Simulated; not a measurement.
# GeH₂O: a spread of methods and bases

Aim: run GeH₂O under a spread of inputs, and see what each costs and gives.

Program: an electronic-structure code, Gaussian basis. Level of theory: the settings change from run to run. These are calculated values, not measurements.

## (1) The relaxed structure

The structure was relaxed beforehand with PBE0-D4 in a triple-zeta def2 set.

SMILES `[O]=[GeH2]`, 4 atoms, charge 0, spin multiplicity 1.

Atoms are counted from 1 here; the program's logs count them from 0.

Bond lengths: O1–Ge2 1.632 Å, Ge2–H3 1.542 Å, Ge2–H4 1.542 Å. Angles: O1–Ge2–H3 123.4°, O1–Ge2–H4 123.4°, H3–Ge2–H4 113.2°.

Geometry (Å):

```
O    -0.05843   -0.96208    1.33744
Ge   -0.00074   -0.00929    0.01349
H    -1.13550    0.06769   -1.02705
H     1.19466    0.90369   -0.32388
```

## (2) B2PLYP/def2-TZVPP

Set apart from the defaults: the search for lower states set to light.

File in.yaml:

```yaml
crystal:
  periodic: [false, false, false]
  atoms:
    - {symbol: O, position_ang: [-0.058428, -0.962085, 1.337438]}
    - {symbol: Ge, position_ang: [-0.000738, -0.009289, 0.013493]}
    - {symbol: H, position_ang: [-1.135496, 0.067691, -1.027054]}
    - {symbol: H, position_ang: [1.194663, 0.903692, -0.323878]}
basis:
  gaussian: {orbitals: def2-TZVPP}
hamiltonian: {xc: {name: B2PLYP}}
scf: {lower_state_search: light}
```

Started as:

```
$ dft run in.yaml --threads 4 --pin off --events-out ev --progress --plain --max-ram 10444MiB
```

Standard output:

```text
Functional definition: B2PLYP
  name "B2PLYP"
  cite "Grimme, J. Chem. Phys. 124, 034108 (2006) doi:10.1063/1.2148954"
  cite "Becke, Phys. Rev. A 38, 3098 (1988) doi:10.1103/PhysRevA.38.3098"
  cite "Lee, Yang & Parr, Phys. Rev. B 37, 785 (1988) doi:10.1103/PhysRevB.37.785"
  parameter a = 0.53
  parameter c = 0.27
  exchange = (1 - a)*b88_x + a*exact_x
  correlation = (1 - c)*lyp_c + c*(mp2_os + mp2_ss)
673 factors; integrals over basis functions are off by at most 8.8e-4 eV
mean field evaluation 1: about -58574.5545 eV, gradient 6.1e1 eV
mean field evaluation 2: about -58574.5985 eV, gradient 6.1e1 eV
mean field evaluation 4: about -58581.3786 eV, gradient 7.7e0 eV
mean field evaluation 8: about -58581.5742 eV, gradient 1.1e0 eV
mean field evaluation 16: about -58581.5760 eV, gradient 1.3e-4 eV
mean field -58581.57600829 eV, -2152.8332102861 hartree, gradient 3.0e-6 eV, S^2 0.000000; 0 other end points of the search recorded, 0 dependent functions left out
10 core orbitals not correlated: weight in the atoms' cores, before any rotation towards them, 1.000 or more for the frozen orbitals, at most 0.000 for the correlated occupied ones
reference -58581.57613285 eV, -2152.8332148636 hartree; 11, 11 occupied and 86, 86 virtual orbitals, 673 factors
second order -17.09338811 eV of doubles, -0.00000000 eV of singles
Total energy: -58586.19134764 eV, -2153.0028208788 hartree
```

Run time: 0.95 s. Hardware: 4 threads of Arm Neoverse V2, shared host.

## (3) BLYP/cc-pVTZ-DK

This run has relativity set to scalar.

in.yaml: that of step 2 with these lines changed.

```diff
@@ -8,4 +8,4 @@
 basis:
-  gaussian: {orbitals: def2-TZVPP}
-hamiltonian: {xc: {name: B2PLYP}}
-scf: {lower_state_search: light}
+  gaussian: {orbitals: cc-pVTZ-DK}
+hamiltonian: {xc: {name: BLYP}, pseudopotentials: {relativity: scalar}}
+output: {forces: true}
```

Launched as before.

Standard output:

```text
Functional definition: BLYP
  name "BLYP"
  cite "Becke, Phys. Rev. A 38, 3098 (1988) doi:10.1103/PhysRevA.38.3098"
  cite "Lee, Yang & Parr, Phys. Rev. B 37, 785 (1988) doi:10.1103/PhysRevB.37.785"
  parameter beta = 0.0042
  parameter a = 0.04918
  parameter b = 0.132
  parameter c = 0.2533
  parameter d = 0.349
  exchange = b88_x(beta = beta)
  correlation = lyp_c(a = a, b = b, c = c, d = d)
660 factors; their error is unknown
mean field evaluation 1: about -59183.3530 eV, gradient 8.1e1 eV
mean field evaluation 2: about -58990.4720 eV, gradient 2.0e2 eV
mean field evaluation 4: about -59193.9419 eV, gradient 2.3e1 eV
mean field evaluation 8: about -59194.8880 eV, gradient 4.7e-1 eV
mean field evaluation 16: about -59194.8728 eV, gradient 5.9e-5 eV
mean field -59194.87281602 eV, -2175.3714522628 hartree, gradient 5.9e-5 eV, S^2 0.000000; 0 other end points of the search recorded, 0 dependent functions left out
the calculation of the forces begins
reference -59194.87307593 eV, -2175.3714618144 hartree; 21, 21 occupied and 80, 80 virtual orbitals, 660 factors
Total energy: -59194.87307593 eV, -2175.3714618144 hartree
Relativity: scalar
Atom 0 at    -0.058428    -0.962085     1.337438 Å, force    -0.039409    -0.644354     0.896662 eV/Å
Atom 1 at    -0.000738    -0.009289     0.013493 Å, force     0.034343     0.549243    -0.766796 eV/Å
Atom 2 at    -1.135496     0.067691    -1.027054 Å, force    -0.111734     0.006559    -0.099416 eV/Å
Atom 3 at     1.194663     0.903692    -0.323878 Å, force     0.116800     0.088552    -0.030451 eV/Å
Dipole moment:     0.025150     0.416123    -0.578067 e Å
```

Run time: 0.55 s. Hardware: 4 threads of Arm Neoverse V2, shared host.

Largest force 1.105 eV/Å, dipole 3.42 D.

## (4) RPA/x2c-TZVPPall

Set apart from the defaults: atoms shaken by 0.08 Å, density fitting with cc-pVTZ-jkfit, relativity set to none, the search for lower states set to light.

File in.yaml:

```yaml
crystal:
  periodic: [false, false, false]
  atoms:
    - {symbol: O, position_ang: [-0.028092, -0.900145, 1.524949]}
    - {symbol: Ge, position_ang: [0.055973, -0.019501, 0.113689]}
    - {symbol: H, position_ang: [-1.055513, 0.028034, -1.002856]}
    - {symbol: H, position_ang: [1.252156, 0.771693, -0.201985]}
basis:
  gaussian: {orbitals: x2c-TZVPPall, fitting: {mean_field: cc-pVTZ-jkfit}}
hamiltonian: {xc: {name: HF}, pseudopotentials: {relativity: none}}
correlation: {method: rpa}
scf: {lower_state_search: light}
```

The command is unchanged.

Standard output:

```text
Functional definition: HF
  name "HF"
  cite "Fock, Z. Phys. 61, 126 (1930) doi:10.1007/BF01340294"
  parent pbe
  exchange = exact_x
  correlation = 0
346 factors; integrals over basis functions are off by at most 7.2e-1 eV
mean field evaluation 1: about -58275.7289 eV, gradient 5.0e1 eV
mean field evaluation 2: about -58273.4644 eV, gradient 6.3e1 eV
mean field evaluation 4: about -58280.9497 eV, gradient 7.2e-1 eV
mean field evaluation 8: about -58269.8723 eV, gradient 7.4e0 eV
mean field -58280.95279451 eV, -2141.7855109495 hartree, gradient 2.1e-6 eV, S^2 0.000000; 1 other end points of the search recorded, 0 dependent functions left out; unrestricted orbitals would lower it
10 core orbitals not correlated: weight in the atoms' cores, before any rotation towards them, 1.000 or more for the frozen orbitals, at most 0.000 for the correlated occupied ones
reference -58280.95279451 eV, -2141.7855109495 hartree; 11, 11 occupied and 86, 86 virtual orbitals, 346 factors
WARN: the results are in doubt because the basis set is contracted for relativity, which is off
Total energy: -58295.88413273 eV, -2142.3342275084 hartree
In doubt: the basis set is contracted for relativity, which is off
```

It took 0.4 s on 4 threads of Arm Neoverse V2, shared host.

## (5) HSE06/cc-pVTZ

Options: D3(BJ) dispersion.

File in.yaml:

```yaml
crystal:
  periodic: [false, false, false]
  atoms:
    - {symbol: O, position_ang: [-0.058428, -0.962085, 1.337438]}
    - {symbol: Ge, position_ang: [-0.000738, -0.009289, 0.013493]}
    - {symbol: H, position_ang: [-1.135496, 0.067691, -1.027054]}
    - {symbol: H, position_ang: [1.194663, 0.903692, -0.323878]}
basis:
  gaussian: {orbitals: cc-pVTZ}
hamiltonian: {xc: {name: HSE06}, dispersion: d3bj}
```

Same command.

Standard output:

```text
Functional definition: HSE06
  name "HSE06"
  cite "Heyd, Scuseria & Ernzerhof, J. Chem. Phys. 118, 8207 (2003) doi:10.1063/1.1564060"
  cite "Krukau, Vydrov, Izmaylov & Scuseria, J. Chem. Phys. 125, 224106 (2006) doi:10.1063/1.2404663"
  cite "Heyd & Scuseria, J. Chem. Phys. 120, 7274 (2004) doi:10.1063/1.1668634"
  cite "Ernzerhof & Perdew, J. Chem. Phys. 109, 3313 (1998) doi:10.1063/1.476928"
  cite "Perdew, Burke & Ernzerhof, Phys. Rev. Lett. 77, 3865 (1996) doi:10.1103/PhysRevLett.77.3865"
  parent pbe
  parameter a = 0.25
  parameter omega = 0.11/bohr
  # The whole range is PBE's own exchange, as in plane waves. The composition of these papers is wPBEh.
  exchange = pbe_x - a*pbe_x_sr(omega) + a*exact_x_sr(omega)
  correlation = pbe_c
701 factors; their error is unknown
57 factors; integrals over basis functions are off by at most 7.1e-7 eV
mean field evaluation 1: about -58580.3830 eV, gradient 6.7e1 eV
mean field evaluation 2: about -58470.2930 eV, gradient 1.9e2 eV
mean field evaluation 4: about -58588.4093 eV, gradient 9.9e0 eV
mean field evaluation 8: about -58588.6180 eV, gradient 1.8e-1 eV
mean field evaluation 16: about -58588.8196 eV, gradient 8.3e-5 eV
mean field -58588.81962981 eV, -2153.0994084671 hartree, gradient 8.3e-5 eV, S^2 0.000000; 0 other end points of the search recorded, 0 dependent functions left out
reference -58588.81966280 eV, -2153.0994096797 hartree; 21, 21 occupied and 80, 80 virtual orbitals, 701 factors
Total energy: -58588.84856028 eV, -2153.1004716423 hartree
```

Wall time 0.6 s (4 threads of Arm Neoverse V2, shared host).

## (6) PBEsol/aug-pcseg-2

Options: charge -1, multiplicity 2, restricted open-shell orbitals, atoms shaken by 0.03 Å, a point charge of 0.50 e beside it, the search for lower states set to light.

File in.yaml:

```yaml
crystal:
  periodic: [false, false, false]
  atoms:
    - {symbol: O, position_ang: [-0.062600, -1.026645, 1.286231]}
    - {symbol: Ge, position_ang: [0.019329, -0.003683, 0.035871]}
    - {symbol: H, position_ang: [-1.161256, 0.085900, -1.057171]}
    - {symbol: H, position_ang: [1.214647, 0.910289, -0.358838]}
basis:
  gaussian: {orbitals: aug-pcseg-2, point_charges: [{charge: 0.50, position_ang: [5.285, 0.981, 0.434]}]}
total_charge: -1
magnetization: {spin_polarized: false, initial_magnetization: 1}
hamiltonian: {xc: {name: PBEsol}}
scf: {lower_state_search: light}
output: {forces: true}
```

Launched as before.

Standard output:

```text
Functional definition: PBEsol
  name "PBEsol"
  cite "Perdew et al., Phys. Rev. Lett. 100, 136406 (2008) doi:10.1103/PhysRevLett.100.136406"
  cite "Perdew, Burke & Ernzerhof, Phys. Rev. Lett. 77, 3865 (1996) doi:10.1103/PhysRevLett.77.3865"
  parent pbesol
  exchange = pbesol_x
  correlation = pbesol_c
750 factors; their error is unknown
mean field evaluation 1: about -58539.2369 eV, gradient 4.1e1 eV
mean field evaluation 2: about -58525.7578 eV, gradient 9.0e1 eV
mean field evaluation 4: about -58541.7516 eV, gradient 1.3e1 eV
mean field evaluation 8: about -58542.2879 eV, gradient 6.0e0 eV
mean field evaluation 16: about -58542.5272 eV, gradient 1.6e0 eV
mean field evaluation 32: about -58542.4246 eV, gradient 1.8e0 eV
a density is far from that of the atoms, so the factors are made again for it
1005 factors; integrals over basis functions are off by at most 5.2e-4 eV
mean field -58542.53261790 eV, -2151.3983921541 hartree, gradient 3.8e-5 eV, S^2 0.750000; 0 other end points of the search recorded, 0 dependent functions left out
the calculation of the forces begins
reference -58542.53266755 eV, -2151.3983939784 hartree; 22, 21 occupied and 129, 130 virtual orbitals, 1005 factors
Total energy: -58542.53266755 eV, -2151.3983939784 hartree
Atom 0 at    -0.062600    -1.026645     1.286231 Å, force     0.063824    -1.566860     1.829868 eV/Å
Atom 1 at     0.019329    -0.003683     0.035871 Å, force    -0.514252     1.834245    -2.238658 eV/Å
Atom 2 at    -1.161256     0.085900    -1.057171 Å, force     0.521968    -0.156399     0.362256 eV/Å
Atom 3 at     1.214647     0.910289    -0.358838 Å, force     0.300187    -0.039604     0.104326 eV/Å
Dipole moment:    -1.959074    -0.021053    -0.239655 e Å
```

Run time: 6.5 s. Hardware: 4 threads of Arm Neoverse V2, shared host; peak memory 0.32 GiB.

Largest force 2.939 eV/Å.

[end of part 1 of 2]
